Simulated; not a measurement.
# InSb3: a test of stability by relaxation

Aim: for InSb3, relax the cell and break the symmetry and see whether a relaxation comes back.

Program: an electronic-structure code. Level of theory: DFT PBE+D3(BJ), scalar-relativistic, plane waves, PAW. These are calculated values, not measurements.

## (1) The structure to begin with

It takes space group Pm-3m (No. 221, cubic). The conventional cell has a = 4.806 Å, b = 4.806 Å, c = 4.806 Å, α = 90.00°, β = 90.00°, γ = 90.00°. Around In (site symmetry m-3m) lie 12 Sb at 3.40 Å. Sb (site symmetry 4/mmm) is surrounded by 4 In at 3.40 Å and 8 Sb at 3.40 Å.

As a file:

```xyz
4
Lattice="4.8064 0.0000 0.0000 0.0000 4.8064 0.0000 0.0000 0.0000 4.8064" Properties=species:S:1:pos:R:3 pbc="T T T"
In    0.0000    0.0000    0.0000
Sb    2.4032    0.0000    2.4032
Sb    0.0000    2.4032    2.4032
Sb    2.4032    2.4032    0.0000
```

Source of the structure: the Materials Project (structure only).

## (2) Probe: one point at the start

Contents of input.yaml:

```yaml
crystal:
  lattice:
    - [4.806367, 0.0, 0.0]
    - [0.0, 4.806367, 0.0]
    - [0.0, 0.0, 4.806367]
  atoms:
    - { symbol: In, position: [0.0, 0.0, 0.0] }
    - { symbol: Sb, position: [0.5, 0.0, 0.5] }
    - { symbol: Sb, position: [0.0, 0.5, 0.5] }
    - { symbol: Sb, position: [0.5, 0.5, 0.0] }
basis:
  ecutwfc: 420
kpoints:
  mp_grid: { grid: [4, 4, 4] }
hamiltonian:
  xc: pbe
  dispersion: d3bj
scf:
  occupations: { method: gaussian, width: 0.1 }
output:
  forces: true
  stress: true
  eigenvalues: true
```

The run is started by

```bash
dft run input.yaml --threads 2 --pin off --max-ram 5120MiB --backend cpu --events-out ev --progress --plain --runs-dir out
```

What it wrote, cut to the lines that bear on the results:

```text
Warning: RAYON_NUM_THREADS=2 ignored (pool sized by the plan → 2); use --threads N
[...]
Pseudopotentials: kind: paw
Pseudopotential: In, paw, valence charge 13, recommended cutoff 420 eV (normal), In.paw
Pseudopotential: Sb, paw, valence charge 15, recommended cutoff 420 eV (normal), Sb.paw
Functional definition: PBE
[...]
Crystal: 4 atoms, lattice volume = 111.033 Å³
Basis set: ecut = 420 eV, 2109 PW (Γ), exchange–correlation on 72×72×72 points (8 copies of the dense FFT grid, shifted against one another)
Bands: 35, of which v1, the nominal top of the filled ones, is band 29 counted from 1 (28 counted from 0)
Symmetry: 48 space group operations
Space group: Pm-3m (ITA 221), of the structure as read, at distance tolerance 4.8e-5 Å
[...]
SCF converged after 7 iterations
Free energy (F): -25052.401438 eV
[...]
E sigma→0 (E₀):  -25052.394568 eV
Entropy (-TS):   -0.013738 eV (-3.435 meV/atom)
Fermi energy:    10.572734 eV
[...]
--- Forces (eV/Å), atoms counted from 1 ---
  atom   1  In    -0.00000000     0.00000000    -0.00000000
  atom   2  Sb     0.00000000    -0.00000000    -0.00000000
  atom   3  Sb     0.00000000    -0.00000000     0.00000000
  atom   4  Sb    -0.00000000    -0.00000000    -0.00000000
[...]
--- Stress (GPa, compression-positive) ---
       -2.157391       0.000000       0.000000
        0.000000      -2.157391       0.000000
        0.000000       0.000000      -2.157391
  P = ⅓ Tr σ = -2.1574 GPa (-21.574 kbar)
--- Band table (eV; the first three rows and the last of 10) ---
[...]
```


From the probe: pressure -2.2 GPa, largest force 0.00 eV/Å, gap on this mesh none (metal). By this gap the next run takes a mesh of 10×10×10.

## (3) Full relaxation

Edit input.yaml of step 2 so:

```diff
@@ -13,3 +13,3 @@
 kpoints:
-  mp_grid: { grid: [4, 4, 4] }
+  mp_grid: { grid: [10, 10, 10] }
 hamiltonian:
@@ -23 +23,10 @@
   eigenvalues: true
+  write_density: true
+  write_potential: true
+  elf: true
+  volumetric_format: npy
+relax:
+  adjacent_minimum: "off"
+  f_tol: 0.005
+  max_steps: 80
+  cell: { stress_tol: 0.05 }
```

The run is started by

```bash
dft run input.yaml --threads 2 --pin off --max-ram 5120MiB --backend cpu --events-out ev --progress --plain --runs-dir out
```

What it wrote:

```text
Warning: RAYON_NUM_THREADS=2 ignored (pool sized by the plan → 2); use --threads N
Engine: dft, x86_64-unknown-linux-gnu
Pseudopotentials: kind: paw
Pseudopotential: In, paw, valence charge 13, recommended cutoff 420 eV (normal), In.paw
Pseudopotential: Sb, paw, valence charge 15, recommended cutoff 420 eV (normal), Sb.paw
Functional definition: PBE
  parameter kappa = 0.804
  parameter beta = 0.06672455060314922
  exchange = pbe_x(kappa = kappa, mu = beta*pi^2/3)
  correlation = pbe_c(beta = beta)
Crystal: 4 atoms, lattice volume = 111.033 Å³
Basis set: ecut = 420 eV, 2109 PW (Γ), exchange–correlation on 72×72×72 points (8 copies of the dense FFT grid, shifted against one another)
Bands: 35, of which v1, the nominal top of the filled ones, is band 29 counted from 1 (28 counted from 0)
Symmetry: 48 space group operations
Space group: Pm-3m (ITA 221), of the structure as read, at distance tolerance 4.8e-5 Å
k-points: 56 of 1000
Non-local potential: In, projectors of the file, l = 0: 2, l = 1: 2, l = 2: 2, l = 3: 2
Non-local potential: Sb, projectors of the file, l = 0: 2, l = 1: 2, l = 2: 2, l = 3: 2
PAW form: soft (Blöchl's): semilocal exchange-correlation on the pseudo side does not see the compensation charge
PAW one-centre angular grid: In, 590 points (default); XC on 64 Gauss nodes
PAW one-centre angular grid: Sb, 590 points (default); XC on 64 Gauss nodes
Initial density: superposition of atomic densities (neutral atoms: chi_scale 0, normalization atom), corrected by the library's trained network
Initial wavefunctions: pseudopotential atomic-orbital guess
Functional: x = pbe(κ = 0.804, μ = 0.2195149727645171), c = pbe(β = 0.06672455060314922)
SCF iter   1: F=—  HF=-25052.411763 eV  |F-HF|=—  |Δ(HF+E_count)|=         —  Δρ=1.22e-3  dr2=3.57e-3  ethr=1.77e-3  ⟨swp⟩=6.8  Hψ=8066  notcnv=0
preconditioner: auto → Kerker (q_TF=auto, 2.448 Å⁻¹)  [metal: Δε(μ)=0.062 eV  Ē_g=10.659 eV  σ=0.100 eV  W_gap=0.34  n_scr=26 (ndim 8)  ℏωp=18.6 eV  f_vac=0.000  D(μ)=1.56/eV (n_scr^D=6)]
SCF iter   2: F=—  HF=-25052.408513 eV  |F-HF|=—  |Δ(HF+E_count)|=   3.25e-3  Δρ=8.01e-4  dr2=1.21e-3  ethr=6.15e-6  ⟨swp⟩=2.0  Hψ=4002  notcnv=0
SCF iter   3: F=—  HF=-25052.408295 eV  |F-HF|=—  |Δ(HF+E_count)|=   2.18e-4  Δρ=3.65e-4  dr2=3.34e-4  ethr=2.09e-6  ⟨swp⟩=2.7  Hψ=2618  notcnv=0
SCF iter   4: F=—  HF=-25052.408215 eV  |F-HF|=—  |Δ(HF+E_count)|=   8.04e-5  Δρ=1.74e-4  dr2=2.38e-5  ethr=5.75e-7  ⟨swp⟩=2.0  Hψ=2244  notcnv=0
SCF iter   5: F=—  HF=-25052.408219 eV  |F-HF|=—  |Δ(HF+E_count)|=   4.09e-6  Δρ=6.23e-5  dr2=2.33e-6  ethr=4.11e-8  ⟨swp⟩=2.0  Hψ=3524  notcnv=0
SCF iter   6: F=—  HF=-25052.408218 eV  |F-HF|=—  |Δ(HF+E_count)|=   5.60e-7  Δρ=9.10e-6  dr2=1.02e-7  ethr=4.02e-9  ⟨swp⟩=2.0  Hψ=3505  notcnv=0
SCF iter   7: F=-25052.408218 eV  HF=-25052.408218 eV  |F-HF|=1.47e-8  |Δ(HF+E_count)|=   2.76e-9  Δρ=3.88e-6  dr2=2.04e-8  ethr=1.72e-10  ⟨swp⟩=11.8  Hψ=12241  notcnv=0
SCF 1 converged in 7 iterations: F = -25052.408218 eV  dr2 = 2.04e-8
relax step   1: F+E_penalty+E_count = -25052.40821818 eV  Δ(F+E_penalty+E_count) = +0.000e0 eV  max|allowed force component| = 5.180e-29 eV/Å  Δτ_max = 0.0000 Å  P = -2.389 GPa  Ω = 111.033 Å³  (7 SCF iters, dr2 threshold 1.00e-7 eV, accepted)
Crystal: 4 atoms, lattice volume = 104.314 Å³
Basis set: ecut = 420 eV, 2007 PW (Γ), exchange–correlation on 72×72×72 points (8 copies of the dense FFT grid, shifted against one another)
Initial density: handed on by an earlier stage of this run
Initial wavefunctions: those handed on with the density
iter 1 solved again at ethr=1.13e-6 eV; its pass at ethr=3.10e-3 eV (dr2=6.54e-4 eV) is discarded
SCF iter   1: F=—  HF=-25052.443522 eV  |F-HF|=—  |Δ(HF+E_count)|=         —  Δρ=6.24e-4  dr2=7.44e-4  ethr=1.13e-6  ⟨swp⟩=3.0  Hψ=12096  notcnv=0
preconditioner: auto → Kerker (q_TF=auto, 2.474 Å⁻¹)  [metal: Δε(μ)=0.017 eV  Ē_g=10.936 eV  σ=0.100 eV  W_gap=0.10  n_scr=26 (ndim 8)  ℏωp=19.2 eV  f_vac=0.000  D(μ)=1.51/eV (n_scr^D=6)]
SCF iter   2: F=—  HF=-25052.443502 eV  |F-HF|=—  |Δ(HF+E_count)|=   2.00e-5  Δρ=4.26e-4  dr2=3.85e-4  ethr=1.13e-6  ⟨swp⟩=1.0  Hψ=1960  notcnv=0
SCF iter   3: F=—  HF=-25052.443455 eV  |F-HF|=—  |Δ(HF+E_count)|=   4.64e-5  Δρ=7.76e-5  dr2=1.30e-5  ethr=6.64e-7  ⟨swp⟩=2.0  Hψ=2393  notcnv=0
SCF iter   4: F=—  HF=-25052.443455 eV  |F-HF|=—  |Δ(HF+E_count)|=   3.35e-7  Δρ=2.47e-5  dr2=1.19e-6  ethr=2.25e-8  ⟨swp⟩=2.0  Hψ=2442  notcnv=0
SCF iter   5: F=-25052.443455 eV  HF=-25052.443455 eV  |F-HF|=8.36e-9  |Δ(HF+E_count)|=   1.26e-7  Δρ=8.12e-6  dr2=8.53e-8  ethr=6.90e-10  ⟨swp⟩=11.4  Hψ=14756  notcnv=0
SCF 2 converged in 5 iterations: F = -25052.443455 eV  dr2 = 8.53e-8
relax step   2: F+E_penalty+E_count = -25052.44345496 eV  Δ(F+E_penalty+E_count) = -3.524e-2 eV  max|allowed force component| = 6.395e-30 eV/Å  Δτ_max = 0.0000 Å  P = +0.987 GPa  Ω = 104.314 Å³  energy of the carried Pulay correction = +1.622e-3 eV  (5 SCF iters, dr2 threshold 4.00e-7 eV, accepted)
Crystal: 4 atoms, lattice volume = 106.193 Å³
Basis set: ecut = 420 eV, 2103 PW (Γ), exchange–correlation on 72×72×72 points (8 copies of the dense FFT grid, shifted against one another)
iter 1 solved again at ethr=1.00e-7 eV; its pass at ethr=3.10e-3 eV (dr2=5.80e-5 eV) is discarded
SCF iter   1: F=—  HF=-25052.448185 eV  |F-HF|=—  |Δ(HF+E_count)|=         —  Δρ=1.87e-4  dr2=5.81e-5  ethr=1.00e-7  ⟨swp⟩=2.4  Hψ=12288  notcnv=0
preconditioner: auto → Kerker (q_TF=auto, 2.467 Å⁻¹)  [metal: Δε(μ)=0.103 eV  Ē_g=10.856 eV  σ=0.100 eV  W_gap=0.46  n_scr=26 (ndim 8)  ℏωp=19.1 eV  f_vac=0.000  D(μ)=1.55/eV (n_scr^D=6)]
SCF iter   2: F=—  HF=-25052.448196 eV  |F-HF|=—  |Δ(HF+E_count)|=   1.10e-5  Δρ=1.27e-4  dr2=3.03e-5  ethr=1.00e-7  ⟨swp⟩=1.0  Hψ=1960  notcnv=0
SCF iter   3: F=—  HF=-25052.448192 eV  |F-HF|=—  |Δ(HF+E_count)|=   3.44e-6  Δρ=2.04e-5  dr2=9.24e-7  ethr=5.22e-8  ⟨swp⟩=2.0  Hψ=2398  notcnv=0
SCF iter   4: F=-25052.448192 eV  HF=-25052.448192 eV  |F-HF|=3.60e-8  |Δ(HF+E_count)|=   5.83e-8  Δρ=6.70e-6  dr2=9.34e-8  ethr=6.90e-10  ⟨swp⟩=10.6  Hψ=13515  notcnv=0
SCF 3 converged in 4 iterations: F = -25052.448192 eV  dr2 = 9.34e-8
relax step   3: F+E_penalty+E_count = -25052.44819242 eV  Δ(F+E_penalty+E_count) = -4.737e-3 eV  max|allowed force component| = 9.253e-30 eV/Å  Δτ_max = 0.0000 Å  P = -0.082 GPa  Ω = 106.193 Å³  energy of the carried Pulay correction = +1.158e-3 eV  (4 SCF iters, dr2 threshold 4.00e-7 eV, accepted)
Crystal: 4 atoms, lattice volume = 106.046 Å³
iter 1 solved again at ethr=3.81e-9 eV; its pass at ethr=3.10e-3 eV (dr2=2.21e-6 eV) is discarded
SCF iter   1: F=—  HF=-25052.448256 eV  |F-HF|=—  |Δ(HF+E_count)|=         —  Δρ=1.49e-5  dr2=2.54e-7  ethr=3.81e-9  ⟨swp⟩=3.0  Hψ=9838  notcnv=0
preconditioner: auto → Kerker (q_TF=auto, 2.467 Å⁻¹)  [metal: Δε(μ)=0.106 eV  Ē_g=10.862 eV  σ=0.100 eV  W_gap=0.48  n_scr=26 (ndim 8)  ℏωp=19.1 eV  f_vac=0.000  D(μ)=1.55/eV (n_scr^D=6)]
SCF iter   2: F=—  HF=-25052.448267 eV  |F-HF|=—  |Δ(HF+E_count)|=   1.10e-5  Δρ=9.91e-6  dr2=1.17e-7  ethr=4.37e-10  ⟨swp⟩=1.0  Hψ=1961  notcnv=0
SCF iter   3: F=-25052.448267 eV  HF=-25052.448267 eV  |F-HF|=1.64e-9  |Δ(HF+E_count)|=   4.19e-9  Δρ=1.32e-6  dr2=3.83e-9  ethr=2.91e-11  ⟨swp⟩=6.6  Hψ=11947  notcnv=0
SCF 4 converged in 3 iterations: F = -25052.448267 eV  dr2 = 3.83e-9
relax step   4: F+E_penalty+E_count = -25052.44826726 eV  Δ(F+E_penalty+E_count) = -7.484e-5 eV  max|allowed force component| = 1.078e-29 eV/Å  Δτ_max = 0.0000 Å  P = -0.002 GPa  Ω = 106.046 Å³  energy of the carried Pulay correction = +1.194e-3 eV  (3 SCF iters, dr2 threshold 1.69e-8 eV, accepted)
Basis set: ecut = 420 eV, 2103 PW (Γ), exchange–correlation on 64×64×64 points (8 copies of the dense FFT grid, shifted against one another)
Initial wavefunctions: pseudopotential atomic-orbital guess (no wavefunctions were taken with the density)
iter 1 solved again at ethr=3.87e-7 eV; its pass at ethr=3.10e-3 eV (dr2=2.25e-4 eV) is discarded
SCF iter   1: F=—  HF=-25052.446996 eV  |F-HF|=—  |Δ(HF+E_count)|=         —  Δρ=6.09e-5  dr2=6.09e-7  ethr=3.87e-7  ⟨swp⟩=3.0  Hψ=12990  notcnv=0
SCF iter   2: F=—  HF=-25052.446970 eV  |F-HF|=—  |Δ(HF+E_count)|=   2.59e-5  Δρ=3.11e-5  dr2=1.51e-7  ethr=1.05e-9  ⟨swp⟩=2.4  Hψ=3657  notcnv=0
SCF iter   3: F=—  HF=-25052.446970 eV  |F-HF|=—  |Δ(HF+E_count)|=   2.78e-7  Δρ=5.08e-6  dr2=9.68e-9  ethr=2.61e-10  ⟨swp⟩=2.3  Hψ=3014  notcnv=0
SCF iter   4: F=—  HF=-25052.446970 eV  |F-HF|=—  |Δ(HF+E_count)|=   5.78e-9  Δρ=4.88e-7  dr2=3.12e-10  ethr=1.67e-11  ⟨swp⟩=2.4  Hψ=3121  notcnv=0
SCF iter   5: F=—  HF=-25052.446970 eV  |F-HF|=—  |Δ(HF+E_count)|=  2.00e-10  Δρ=1.90e-7  dr2=4.55e-11  ethr=1.00e-12  ⟨swp⟩=7.6  Hψ=10053  notcnv=0
SCF iter   6: F=-25052.446970 eV  HF=-25052.446970 eV  |F-HF|=0.00e0  |Δ(HF+E_count)|=  3.64e-12  Δρ=4.77e-8  dr2=3.39e-12  ethr=1.00e-12  ⟨swp⟩=6.0  Hψ=8074  notcnv=0
SCF 5 converged in 6 iterations: F = -25052.446970 eV  dr2 = 3.39e-12
relax step   5: F+E_penalty+E_count = -25052.44697048 eV  Δ(F+E_penalty+E_count) = +1.297e-3 eV  max|allowed force component| = 3.507e-29 eV/Å  Δτ_max = 0.0000 Å  P = +0.001 GPa  Ω = 106.046 Å³  stress off target by 1.50e-3 GPa  SCF on the basis re-selected at this cell (its energy is not comparable with the rows above)  (6 SCF iters)
basis re-selected at this cell: Δ(F+E_penalty+E_count) = +1.297e-3 eV, ΔP = +0.004 GPa vs the last step (what re-selecting the basis moved, of the pressure what is left beyond the Pulay correction that the steps carried, after the strain that the cell walked since its last selection, with what the two solves' SCF thresholds leave and, on support functions, any second-order correction that the steps lacked; it is no measure of the basis error at this ecutwfc). The dense FFT grid was sized anew with the basis: this SCF ran on 32×32×32 points, the steps before it on 36×36×36, so part of this shift can come from that change (see relax.cell in the input reference). This SCF's stress stands 1.50e-3 GPa from its target on what of the cell is left free (relax.cell.stress_tol is 5.00e-2 GPa) and its largest allowed force component is 3.51e-29 eV/Å (relax.f_tol is 5.00e-3 eV/Å): within both
SCF converged after 6 iterations
Free energy (F): -25052.446970 eV
Harris-Foulkes:  -25052.446970 eV  (|F-HF|=0.00e0)
Internal energy: -25052.439239 eV  (E = F + TS)
E sigma→0 (E₀):  -25052.443105 eV
Entropy (-TS):   -0.007732 eV (-1.933 meV/atom)
Fermi energy:    11.427962 eV
--- Per-component energies (eV) ---
  E_band       = -448.915889
  E_kinetic    = 862.027257
  E_local      = -5365.734372  (includes V_loc(G=0)·N_el)
  E_nonlocal   = 1450.747084
  E_hartree    = 2385.239669
  E_xc         = -632.404948
  E_vxc        = -390.012976  (∫ρ·V_xc dr)
  E_paw        = -17874.966400  (= ΣΔE_a)
  E_vpaw       = -1776.422241  (= ΣTr[D̂ρ^β])
  E_aug_tail   = 0.000021  (compensation charges beyond the density's cutoff)
  E_ewald      = -5875.435482
  E_disp       = -1.912070  (pairwise vdW)
  E_smearing   = -0.007732  (= −TS)
  E_closure    = -0.000000  (closes the sum)
  Σ components = -25052.446970   (vs F -25052.446970, Δ=0.00e0)
--- Forces (eV/Å), atoms counted from 1 ---
  atom   1  In     0.00000000     0.00000000    -0.00000000
  atom   2  Sb     0.00000000     0.00000000     0.00000000
  atom   3  Sb     0.00000000    -0.00000000     0.00000000
  atom   4  Sb     0.00000000     0.00000000     0.00000000
  max |Σ_I F_I| component: 3.64e-29 eV/Å
--- Stress (GPa, compression-positive) ---
        0.001497      -0.000000      -0.000000
        0.000000       0.001497      -0.000000
       -0.000000      -0.000000       0.001497
  P = ⅓ Tr σ = 0.0015 GPa (0.015 kbar)
--- Band table (eV; the first three rows and the last of 56) ---
  k-point 0: bands = ["-17.8351", "-17.8351", "-17.8351", "-17.8296", "-17.7737", "-17.7737", "-17.7636", "-17.7636", "-17.7531", "-17.7531", "-17.7531", "-17.7177", "-17.7177", "-17.7177", "-17.7105", "-3.0741", "-3.0741", "-3.0539", "-3.0539", "-3.0539", "-1.0195", "4.0602", "4.0602", "6.9804", "6.9804", "6.9804", "7.9193", "11.9558", "11.9558", "11.9558", "13.2696", "13.2696", "13.2696", "16.3150", "16.3150"]
  k-point 1: bands = ["-17.8348", "-17.8323", "-17.8323", "-17.8281", "-17.7736", "-17.7723", "-17.7649", "-17.7636", "-17.7533", "-17.7531", "-17.7531", "-17.7206", "-17.7206", "-17.7177", "-17.7118", "-3.0735", "-3.0723", "-3.0553", "-3.0553", "-3.0539", "-0.9556", "3.7395", "4.0752", "6.9160", "7.0549", "7.0549", "8.4444", "11.7280", "11.8030", "11.8030", "12.8846", "13.1191", "13.1191", "16.4412", "16.7178"]
  k-point 2: bands = ["-17.8341", "-17.8242", "-17.8242", "-17.8238", "-17.7735", "-17.7686", "-17.7684", "-17.7634", "-17.7540", "-17.7533", "-17.7533", "-17.7288", "-17.7288", "-17.7177", "-17.7156", "-3.0718", "-3.0678", "-3.0591", "-3.0591", "-3.0538", "-0.7654", "3.0229", "4.1154", "6.9392", "7.2758", "7.2758", "9.5318", "11.2389", "11.2557", "11.2557", "12.1623", "13.0681", "13.0681", "16.6342", "16.9370"]
  k-point 55: bands = ["-17.8092", "-17.8092", "-17.8092", "-17.7961", "-17.7961", "-17.7961", "-17.7818", "-17.7638", "-17.7638", "-17.7638", "-17.7436", "-17.7436", "-17.7172", "-17.7172", "-17.7172", "-3.0948", "-3.0948", "-3.0948", "-3.0350", "-3.0350", "2.4236", "2.4236", "2.4236", "5.5613", "6.2616", "6.2616", "6.2616", "6.6225", "15.1924", "15.1924", "15.2928", "15.2928", "15.2928", "18.1294", "18.1294"]
--- Relaxed structure (4 steps of the walk, 4 accepted, 1 SCFs on fresh bases) ---
  F+E_penalty+E_count = -25052.44697048 eV   max|allowed force component| = 3.507e-29 eV/Å   (the final SCF, on the basis selected at the relaxed cell)
  cell:  # Å, volume = 106.0463 Å³
    - [4.733313025910015, 0.0, 5.135813185032629e-34]
    - [5.135813185032629e-34, 4.733313025910015, -3.209883240645393e-35]
    - [6.419766481290786e-34, -3.209883240645393e-35, 4.733313025910015]
  atoms:
    - { symbol: In, position: [9.477096858471247e-39, -1.0190426802988878e-40, -5.60473472076462e-40] }
    - { symbol: Sb, position: [0.5, 1.0190428776923828e-40, 0.5] }
    - { symbol: Sb, position: [-3.566649371896862e-39, 0.5, 0.5] }
    - { symbol: Sb, position: [0.5, 0.5, -1.5285640146364364e-40] }
```


Relaxation path:

```
step  energy from step 1 (eV/cell)  largest force component (eV/Å)  pressure (GPa)  volume (Å³)
   1                        0.0000                          0.0000           -2.39       111.03
   2                       -0.0352                          0.0000            0.99       104.31
   3                       -0.0400                          0.0000           -0.08       106.19
   4                       -0.0400                          0.0000            0.00       106.05
   5                       -0.0388                          0.0000            0.00       106.05
```

Step 1 is the start. Step 5 repeats the geometry before it on a plane-wave basis chosen anew for that cell, so its energy need not be comparable with the rows above.

|  | before | after | change |
| --- | --- | --- | --- |
| a (Å) | 4.806 | 4.733 | -1.5 % |
| b (Å) | 4.806 | 4.733 | -1.5 % |
| c (Å) | 4.806 | 4.733 | -1.5 % |
| volume (Å³/atom) | 27.76 | 26.51 | -4.5 % |
| shortest distance (Å) | 3.399 | 3.347 | -1.5 % |
| space group (0.01 Å) | Pm-3m | Pm-3m | same |

Forces and stress were held to the start's 48 operations: a distortion of lower symmetry was not tested.

Density in a lattice plane of the grid's cell (edges 4.73 and 4.73 Å, at 0.000 of the third edge), which holds In and Sb.

Ten even steps from ' ' (0.05 e/Å³) to '@' (23.08 e/Å³):
```
==--::..                                  ..::--
::::..                                      ..::
                                                
                                                
                                                
                                                
                                                
                    ..::::::..                  
                  ..::++##++::..                
                  ..--##@@##--..                
                  ..::++##++::..                
                    ..::::::..                  
                                                
                                                
                                                
                                                
                                                
::::..                                      ..::
==--::..                                  ..::--
++==--..                                  ..--==
```
Columns run along the first of these edges and rows up along the second, over one cell in 24 and 20 even steps from the bottom left corner. Atoms in the plane (fractional): In at (0.00, 1.00), Sb at (0.50, 0.50).

ELF in the same plane.

Ten even steps from ' ' (0.00) to '@' (0.47):
```
    ..--**++====--::::......::::--====++**--..  
....--++**++====------------------====++**++--..
==++++**++==========++++++++++==========++**++++
++++++++====++++**##%%@@@@@@%%##**++++====++++++
==========++++##@@@@@@@@@@@@@@@@@@##++++========
==========++##@@@@@@%%%%##%%%%@@@@@@##++========
--------++##@@@@%%##**++++++**##%%@@@@##++------
::::::--++%%@@%%##**--......--**##%%@@%%++--::::
....::==**@@@@%%##--          --##%%@@@@**==::..
....::==##@@@@%%**::          ::**%%@@@@##==::..
....::==**@@@@%%##--          --##%%@@@@**==::..
::::::--++%%@@%%##**--......--**##%%@@%%++--::::
--------++##@@@@%%##**++++++**##%%@@@@##++------
==========++##@@@@@@%%%%##%%%%@@@@@@##++========
==========++++##@@@@@@@@@@@@@@@@@@##++++========
++++++++====++++**##%%@@@@@@%%##**++++====++++++
==++++**++==========++++++++++==========++**++++
....--++**++====------------------====++**++--..
    ..--**++====--::::......::::--====++**--..  
      ::**++====--::..........::--====++**::    
```
Columns run along the first of these edges and rows up along the second, over one cell in 24 and 20 even steps from the bottom left corner. Atoms in the plane (fractional): In at (0.00, 1.00), Sb at (0.50, 0.50).

Both are smooth fields of the valence electrons: close to the nuclei they are not physical.

The highest ELF values outside the cores: 0.47 beside Sb, off the lines to its neighbours, 1.3 Å from Sb.

[end of part 1 of 3]

Cost: 7 of the runs behind this (inputs of 4 atoms) took 0.74 s to 12 min of wall time each (median 1.9 s), on 2 threads of Intel Xeon 6975P-C (Granite Rapids). For example: PBE+D3(BJ) single point (3 runs), 0.74 to 23 s each; PBE+D3(BJ) cell relaxation (2 runs), 16 s to 12 min each. This isn't a like-for-like benchmark. The hosts were shared, and the program was a development build.
